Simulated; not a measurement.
# Ga2PH (triplet): one geometry, many settings

Aim: run Ga2PH (triplet) at one geometry under a spread of methods and options, and see what each costs and gives.

Computed with an electronic-structure code, Gaussian basis. Level: the settings change from run to run.

16 further runs of the same task are left out: 7 that didn't finish, 9 set aside as unsound or not needed. Runs told in other sessions of the task aren't counted.

**1. The geometry**

The geometry is a PBE0/def2-TZVP stationary point (not a proven minimum) of the parent state, kept for this charge and spin. No spin-orbit coupling is included. The filled d shell of Ga may be among the frozen orbitals whatever the setting's name suggests.

4 atoms, charge 0, spin multiplicity 3.

Atoms are counted from 1 here; the program's logs count them from 0.

Bond lengths: Ga1–P3 2.384 Å, Ga2–P3 2.096 Å, Ga2–H4 1.548 Å. Angles: P3–Ga2–H4 177.0°, Ga1–P3–Ga2 95.5°.

**2. MP2 on UHF/cc-pVDZ**

Input file in.yaml:

```yaml
crystal:
  periodic: [false, false, false]
  atoms:
    - {symbol: Ga, position_ang: [0.000000, 0.266084, 1.711450]}
    - {symbol: Ga, position_ang: [0.000000, 0.262906, -1.608935]}
    - {symbol: P, position_ang: [0.000000, -1.233398, -0.141295]}
    - {symbol: H, position_ang: [0.000000, 1.309756, -2.749404]}
basis:
  gaussian: {orbitals: cc-pVDZ, fitting: {mean_field: def2-universal-jkfit}}
magnetization: {spin_polarized: true, initial_magnetization: 2}
correlation: {method: mp2, electrons: outside_noble_gas}
output: {forces: true}
```

The run is started by

```console
$ dft run in.yaml --threads 1 --pin off --events-out ev --progress --plain --max-ram 2393MiB
```

Log:

```text
Functional definition: HF
  name "HF"
  cite "Fock, Z. Phys. 61, 126 (1930) doi:10.1007/BF01340294"
  parent pbe
  exchange = exact_x
  correlation = 0
678 factors; integrals over basis functions are off by at most 3.5e-1 eV
mean field evaluation 1: about -113951.7424 eV, gradient 1.0e1 eV
mean field evaluation 2: about -113952.7138 eV, gradient 5.4e0 eV
mean field evaluation 4: about -113953.0536 eV, gradient 6.2e-1 eV
mean field evaluation 8: about -113953.1101 eV, gradient 2.4e-1 eV
mean field evaluation 16: about -113952.7065 eV, gradient 3.6e-2 eV
mean field evaluation 32: about -113949.2957 eV, gradient 1.1e1 eV
mean field evaluation 64: about -113952.8968 eV, gradient 1.9e0 eV
mean field evaluation 96: about -113952.0592 eV, gradient 1.5e0 eV
mean field evaluation 128: about -113953.1289 eV, gradient 5.4e-6 eV
mean field -113953.12887624 eV, -4187.7002459970 hartree, gradient 1.8e-6 eV, S^2 2.035011; 17 other end points of the search recorded, 0 dependent functions left out
33 core orbitals not correlated: weight in the atoms' cores, before any rotation towards them, 0.995 or more for the frozen orbitals, at most 0.004 for the correlated occupied ones
reference -113953.12887624 eV, -4187.7002459970 hartree; 7, 5 occupied and 37, 39 virtual orbitals, 678 factors
second order -5.49208952 eV of doubles, -0.00000000 eV of singles
the calculation of the forces begins
Total energy: -113958.62096576 eV, -4187.9020765642 hartree
Atom 0 at     0.000000     0.266084     1.711450 Å, force     0.000000     0.152607    -1.196193 eV/Å
Atom 1 at     0.000000     0.262906    -1.608935 Å, force    -0.000000     1.836746    -0.466567 eV/Å
Atom 2 at     0.000000    -1.233398    -0.141295 Å, force     0.000000    -2.110376     1.755867 eV/Å
Atom 3 at     0.000000     1.309756    -2.749404 Å, force    -0.000000     0.121023    -0.093107 eV/Å
Dipole moment:     0.000000     0.241177    -0.144429 e Å
```

It took 37 s on 1 thread of Arm Neoverse V1, shared host.

From the report: ⟨S²⟩ of the determinant 2.035 (pure triplet: 2.00).

**3. CCSD/cc-pVDZ**

Input file in.yaml:

```yaml
crystal:
  periodic: [false, false, false]
  atoms:
    - {symbol: Ga, position_ang: [0.000000, 0.266084, 1.711450]}
    - {symbol: Ga, position_ang: [0.000000, 0.262906, -1.608935]}
    - {symbol: P, position_ang: [0.000000, -1.233398, -0.141295]}
    - {symbol: H, position_ang: [0.000000, 1.309756, -2.749404]}
basis:
  gaussian: {orbitals: cc-pVDZ, point_charges: [{charge: 0.50, position_ang: [4.326, 0.542, 0.996]}]}
magnetization: {spin_polarized: false, initial_magnetization: 2}
hamiltonian: {xc: {name: B3LYP}}
correlation: {method: ccsd, electrons: outside_noble_gas}
accuracy: high
scf: {omitted_lower_state_checks: [cluster_reference]}
```

The command is unchanged.

Log (excerpt; [...] marks lines left out):

```text
Functional definition: B3LYP
  name "B3LYP"
  cite "Stephens, Devlin, Chabalowski & Frisch, J. Phys. Chem. 98, 11623 (1994) doi:10.1021/j100096a001"
  cite "Becke, Phys. Rev. A 38, 3098 (1988) doi:10.1103/PhysRevA.38.3098"
  cite "Lee, Yang & Parr, Phys. Rev. B 37, 785 (1988) doi:10.1103/PhysRevB.37.785"
  cite "Vosko, Wilk & Nusair, Can. J. Phys. 58, 1200 (1980) doi:10.1139/p80-159"
[...]
1628 factors; integrals over basis functions are off by at most 4.4e-9 eV
[...]
mean field -114060.67546919 eV, -4191.6525103901 hartree, gradient 8.4e-8 eV, S^2 2.000000; 10 other end points of the search recorded, 0 dependent functions left out
33 core orbitals not correlated: weight in the atoms' cores, before any rotation towards them, 0.993 or more for the frozen orbitals, at most 0.004 for the correlated occupied ones
reference -113952.00463361 eV, -4187.6589308424 hartree; 7, 5 occupied and 37, 39 virtual orbitals, 1628 factors
second order -6.08466373 eV of doubles, -0.42466107 eV of singles
cycle   1  -6.70999239 eV  change   -2.1e-1 eV  update   9.9e-2
[...]
cycle  40  -7.02824689 eV  change  -3.6e-10 eV  update   1.3e-9
Total energy: -113959.03288051 eV, -4187.9172141519 hartree
Checks for a lower state left out: cluster_reference
```

Wall time 54 s (1 thread of Arm Neoverse V1, shared host); peak memory 0.48 GiB.

From the report: correlation -7.0282 eV; T1 0.035; largest double amplitude 0.07. The orbitals are Kohn-Sham ones, so correlation energy and T1 don't compare with those on Hartree-Fock orbitals.

**4. HF (UHF)/cc-pVDZ**

Input file in.yaml:

```yaml
crystal:
  periodic: [false, false, false]
  atoms:
    - {symbol: Ga, position_ang: [0.000000, 0.266084, 1.711450]}
    - {symbol: Ga, position_ang: [0.000000, 0.262906, -1.608935]}
    - {symbol: P, position_ang: [0.000000, -1.233398, -0.141295]}
    - {symbol: H, position_ang: [0.000000, 1.309756, -2.749404]}
basis:
  gaussian: {orbitals: cc-pVDZ}
magnetization: {spin_polarized: true, initial_magnetization: 2}
hamiltonian: {xc: hf}
output: {forces: true, orbitals: {seedname: orbitals}}
```

The command is unchanged.

Log (excerpt; [...] marks lines left out):

```text
Functional definition: HF
  name "HF"
  cite "Fock, Z. Phys. 61, 126 (1930) doi:10.1007/BF01340294"
  parent pbe
[...]
882 factors; integrals over basis functions are off by at most 7.9e-4 eV
[...]
mean field -113953.13409074 eV, -4187.7004376261 hartree, gradient 8.0e-6 eV, S^2 2.035016; 5 other end points of the search recorded, 0 dependent functions left out
[...]
reference -113953.13409074 eV, -4187.7004376261 hartree; 40, 38 occupied and 37, 39 virtual orbitals, 882 factors
Total energy: -113953.13409074 eV, -4187.7004376261 hartree
Atom 0 at     0.000000     0.266084     1.711450 Å, force    -0.000000     0.308535    -0.676151 eV/Å
Atom 1 at     0.000000     0.262906    -1.608935 Å, force    -0.000000     1.429354    -0.430287 eV/Å
Atom 2 at     0.000000    -1.233398    -0.141295 Å, force    -0.000000    -1.769067     1.086674 eV/Å
Atom 3 at     0.000000     1.309756    -2.749404 Å, force    -0.000000     0.031177     0.019763 eV/Å
Dipole moment:    -0.000000     0.378810    -0.401793 e Å
```

Wall time 21 s (1 thread of Arm Neoverse V1, shared host); peak memory 0.26 GiB.

From the report: ⟨S²⟩ of the determinant 2.035 (pure triplet: 2.00).

**5. BCCD on UHF/6-31G**

in.yaml: that of step 4 with these lines changed.

```diff
@@ -8,5 +8,4 @@
 basis:
-  gaussian: {orbitals: cc-pVDZ}
+  gaussian: {orbitals: 6-31G}
 magnetization: {spin_polarized: true, initial_magnetization: 2}
-hamiltonian: {xc: hf}
-output: {forces: true, orbitals: {seedname: orbitals}}
+correlation: {method: bccd, electrons: outside_noble_gas}
```

Same command.

Log (excerpt; [...] marks lines left out):

```text
Functional definition: HF
  name "HF"
  cite "Fock, Z. Phys. 61, 126 (1930) doi:10.1007/BF01340294"
  parent pbe
[...]
679 factors; integrals over basis functions are off by at most 5.8e-4 eV
[...]
mean field -113935.66897333 eV, -4187.0586063995 hartree, gradient 2.8e-6 eV, S^2 2.029296; 27 other end points of the search recorded, 0 dependent functions left out
determinant -113935.66897333 eV, -4187.0586063995 hartree, with singles and doubles -113939.36755888 eV, -4187.1945269116 hartree
determinant -113935.19446589 eV, -4187.0411685728 hartree, with singles and doubles -113938.82415849 eV, -4187.1745573155 hartree
determinant -113935.16926909 eV, -4187.0402426076 hartree, with singles and doubles -113938.60672296 eV, -4187.1665667075 hartree
determinant -113934.73583304 eV, -4187.0243141267 hartree, with singles and doubles -113938.13251876 eV, -4187.1491400245 hartree
[...]
determinant -113932.50836697 eV, -4186.9424562582 hartree, with singles and doubles -113935.85450958 eV, -4187.0654247311 hartree
determinant -113932.39045228 eV, -4186.9381229733 hartree, with singles and doubles -113936.12835257 eV, -4187.0754882754 hartree
determinant -113935.66897333 eV, -4187.0586063995 hartree, with singles and doubles -113939.38093095 eV, -4187.1950183261 hartree
determinant -113935.19446589 eV, -4187.0411685728 hartree, with singles and doubles -113938.83237323 eV, -4187.1748592018 hartree
33 core orbitals not correlated: weight in the atoms' cores, before any rotation towards them, 0.988 or more for the frozen orbitals, at most 0.009 for the correlated occupied ones
reference -113935.66897333 eV, -4187.0586063995 hartree; 7, 5 occupied and 33, 35 virtual orbitals, 679 factors
second order -2.98493451 eV of doubles, -0.00000000 eV of singles
cycle   1  -3.69262904 eV  change    1.9e-2 eV  update   2.8e-2
[...]
cycle  13  -3.68736952 eV  change   -4.5e-6 eV  update   7.9e-6
Total energy: -113939.35634285 eV, -4187.1941147302 hartree
```

Wall time 99 s (1 thread of Arm Neoverse V1, shared host).

From the report: ⟨S²⟩ of the determinant 2.029 (pure triplet: 2.00); correlation -3.6874 eV; largest double amplitude 0.07.

**6. HF (ROHF)/6-31G**

in.yaml: that of step 5 with these lines changed.

```diff
@@ -9,3 +9,4 @@
   gaussian: {orbitals: 6-31G}
-magnetization: {spin_polarized: true, initial_magnetization: 2}
-correlation: {method: bccd, electrons: outside_noble_gas}
+magnetization: {spin_polarized: false, initial_magnetization: 2}
+hamiltonian: {xc: hf}
+output: {orbitals: {seedname: orbitals}}
```

Launched as before.

Log (excerpt; [...] marks lines left out):

```text
Functional definition: HF
  name "HF"
  cite "Fock, Z. Phys. 61, 126 (1930) doi:10.1007/BF01340294"
  parent pbe
[...]
679 factors; integrals over basis functions are off by at most 5.8e-4 eV
[...]
mean field -113935.55143314 eV, -4187.0542868773 hartree, gradient 2.1e-5 eV, S^2 2.000000; 3 other end points of the search recorded, 0 dependent functions left out
reference -113935.55143314 eV, -4187.0542868773 hartree; 40, 38 occupied and 33, 35 virtual orbitals, 679 factors
Total energy: -113935.55143314 eV, -4187.0542868773 hartree
```

Run time: 8 s. Hardware: 1 thread of Arm Neoverse V1, shared host.

**7. HF (ROHF)/STO-3G**

in.yaml: that of step 6 with these lines changed.

```diff
@@ -8,3 +8,3 @@
 basis:
-  gaussian: {orbitals: 6-31G}
+  gaussian: {orbitals: STO-3G, point_charges: [{charge: -1.00, position_ang: [4.995, 0.048, 0.430]}]}
 magnetization: {spin_polarized: false, initial_magnetization: 2}
```

The command is unchanged.

Log (excerpt; [...] marks lines left out):

```text
Functional definition: HF
  name "HF"
  cite "Fock, Z. Phys. 61, 126 (1930) doi:10.1007/BF01340294"
  parent pbe
[...]
463 factors; integrals over basis functions are off by at most 5.7e-5 eV
[...]
mean field -112638.66413949 eV, -4139.3945578975 hartree, gradient 2.8e-6 eV, S^2 2.000000; 4 other end points of the search recorded, 0 dependent functions left out
reference -112638.66413949 eV, -4139.3945578975 hartree; 40, 38 occupied and 6, 8 virtual orbitals, 463 factors
Total energy: -112638.66413949 eV, -4139.3945578975 hartree
```

It took 16 s on 1 thread of Arm Neoverse V1, shared host.

**8. HF (ROHF)/cc-pVDZ**

in.yaml: that of step 7 with these lines changed.

```diff
@@ -8,5 +8,7 @@
 basis:
-  gaussian: {orbitals: STO-3G, point_charges: [{charge: -1.00, position_ang: [4.995, 0.048, 0.430]}]}
+  gaussian: {orbitals: cc-pVDZ}
 magnetization: {spin_polarized: false, initial_magnetization: 2}
 hamiltonian: {xc: hf}
-output: {orbitals: {seedname: orbitals}}
+accuracy: high
+scf: {lower_state_search: off}
+output: {forces: true, orbitals: {seedname: orbitals}}
```

Same command.

Log (excerpt; [...] marks lines left out):

```text
Functional definition: HF
  name "HF"
  cite "Fock, Z. Phys. 61, 126 (1930) doi:10.1007/BF01340294"
  parent pbe
[...]
1626 factors; integrals over basis functions are off by at most 4.4e-9 eV
[...]
mean field -113952.97465128 eV, -4187.6945783342 hartree, gradient 2.8e-8 eV, S^2 2.000000; 0 other end points of the search recorded, 0 dependent functions left out
[...]
reference -113952.97465128 eV, -4187.6945783342 hartree; 40, 38 occupied and 37, 39 virtual orbitals, 1626 factors
Total energy: -113952.97465128 eV, -4187.6945783342 hartree
Atom 0 at     0.000000     0.266084     1.711450 Å, force     0.000000     0.069539    -0.880191 eV/Å
Atom 1 at     0.000000     0.262906    -1.608935 Å, force    -0.000000     1.291420    -0.346398 eV/Å
Atom 2 at     0.000000    -1.233398    -0.141295 Å, force    -0.000000    -1.389263     1.227444 eV/Å
Atom 3 at     0.000000     1.309756    -2.749404 Å, force     0.000000     0.028305    -0.000855 eV/Å
Dipole moment:    -0.000000     0.428051    -0.416415 e Å
Checks for a lower state left out: stability, starts, cluster_reference, orbital_swaps, neighbouring_geometries, increment
```

It took 9 s on 1 thread of Arm Neoverse V1, shared host; peak memory 0.25 GiB.

**9. BCCD on ROHF/6-31G**

in.yaml: that of step 8 with these lines changed.

```diff
@@ -8,7 +8,6 @@
 basis:
-  gaussian: {orbitals: cc-pVDZ}
+  gaussian: {orbitals: 6-31G}
 magnetization: {spin_polarized: false, initial_magnetization: 2}
-hamiltonian: {xc: hf}
+correlation: {method: bccd, electrons: outside_noble_gas}
 accuracy: high
-scf: {lower_state_search: off}
-output: {forces: true, orbitals: {seedname: orbitals}}
+scf: {omitted_lower_state_checks: [cluster_reference]}
```

Same command.

Log (excerpt; [...] marks lines left out):

```text
Functional definition: HF
  name "HF"
  cite "Fock, Z. Phys. 61, 126 (1930) doi:10.1007/BF01340294"
  parent pbe
[...]
1256 factors; integrals over basis functions are off by at most 4.5e-9 eV
[...]
mean field -113935.55197572 eV, -4187.0543068168 hartree, gradient 1.3e-8 eV, S^2 2.000000; 16 other end points of the search recorded, 0 dependent functions left out
33 core orbitals not correlated: weight in the atoms' cores, before any rotation towards them, 0.989 or more for the frozen orbitals, at most 0.009 for the correlated occupied ones
reference -113935.55197572 eV, -4187.0543068168 hartree; 7, 5 occupied and 33, 35 virtual orbitals, 1256 factors
second order -3.05543960 eV of doubles, -0.04910879 eV of singles
cycle   1  -3.45753737 eV  change   -3.5e-1 eV  update   1.1e-1
[...]
cycle  31  -3.80095849 eV  change  -7.9e-11 eV  update  6.9e-10
Total energy: -113939.35293421 eV, -4187.1939894650 hartree
Checks for a lower state left out: cluster_reference
```

Run time: 28 s. Hardware: 1 thread of Arm Neoverse V1, shared host; peak memory 0.27 GiB.

From the report: correlation -3.8010 eV; largest double amplitude 0.07.

**10. HF (UHF)/6-31G**

Input file in.yaml:

```yaml
crystal:
  periodic: [false, false, false]
  atoms:
    - {symbol: Ga, position_ang: [0.000000, 0.266084, 1.711450]}
    - {symbol: Ga, position_ang: [0.000000, 0.262906, -1.608935]}
    - {symbol: P, position_ang: [0.000000, -1.233398, -0.141295]}
    - {symbol: H, position_ang: [0.000000, 1.309756, -2.749404]}
basis:
  gaussian: {orbitals: 6-31G}
magnetization: {spin_polarized: true, initial_magnetization: 2}
hamiltonian: {xc: hf, pseudopotentials: {relativity: scalar}}
output: {forces: true, orbitals: {seedname: orbitals}}
```

Same command.

Log (excerpt; [...] marks lines left out):

```text
Functional definition: HF
  name "HF"
  cite "Fock, Z. Phys. 61, 126 (1930) doi:10.1007/BF01340294"
  parent pbe
[...]
685 factors; integrals over basis functions are off by at most 5.6e-4 eV
[...]
mean field -114784.41371089 eV, -4218.2494002051 hartree, gradient 5.2e-6 eV, S^2 2.031790; 4 other end points of the search recorded, 0 dependent functions left out
[...]
reference -114784.41371089 eV, -4218.2494002051 hartree; 40, 38 occupied and 33, 35 virtual orbitals, 685 factors
Total energy: -114784.41371089 eV, -4218.2494002051 hartree
Relativity: scalar
Atom 0 at     0.000000     0.266084     1.711450 Å, force    -0.000000     0.538878    -0.198950 eV/Å
Atom 1 at     0.000000     0.262906    -1.608935 Å, force    -0.000000     1.866553    -0.999794 eV/Å
Atom 2 at     0.000000    -1.233398    -0.141295 Å, force     0.000000    -2.308691     1.078579 eV/Å
Atom 3 at     0.000000     1.309756    -2.749404 Å, force     0.000000    -0.096740     0.120165 eV/Å
Dipole moment:    -0.000000     0.466242    -0.382438 e Å
```

Run time: 17 s. Hardware: 1 thread of Arm Neoverse V1, shared host.

From the report: ⟨S²⟩ of the determinant 2.032 (pure triplet: 2.00).

**11. The runs in one table**

Where basis and cores are those of an earlier UCCSDT(Q)/cc-pVDZ run (-113959.9317 eV), and the records show the same count of frozen orbitals and kind of state, the miss against it is given; a blank cell means that this couldn't be shown.

```tsv
level	correlated	functions	energy (eV)	from UCCSDT(Q) (meV)	time
MP2 on UHF/cc-pVDZ	outside noble gas	77	-113958.6210	1310.8	37 s
CCSD/cc-pVDZ (beside a point charge, on B3LYP orbitals)	outside noble gas	77	-113959.0329		54 s
HF (UHF)/cc-pVDZ		77	-113953.1341	6797.6	21 s
BCCD on UHF/6-31G	outside noble gas	73	-113939.3563		99 s
HF (ROHF)/6-31G		73	-113935.5514		8 s
HF (ROHF)/STO-3G (beside a point charge)		46	-112638.6641		16 s
HF (ROHF)/cc-pVDZ		77	-113952.9747	6957.1	9 s
BCCD on ROHF/6-31G	outside noble gas	73	-113939.3529		28 s
HF (UHF)/6-31G (relativity set)		73	-114784.4137		17 s
```

**12. Results**

| quantity | value |
| --- | --- |
| runs | 9 |
| quickest | HF (ROHF)/6-31G, 8 s |
| slowest | BCCD on UHF/6-31G, 99 s |

What this shows: Total energies in different bases, with other cores or another treatment of relativity can't be set against each other. «valence» and «outside noble gas» are the program's key words; the logs give how many orbitals each freezes, and for Ga to Kr the 3d shell needn't follow the word's plain sense. BCCD on UHF/6-31G took 12 times as long as HF (ROHF)/6-31G; the jobs differ in more than the method. Hartree-Fock, CASSCF and CASCI lack dynamic correlation by design.
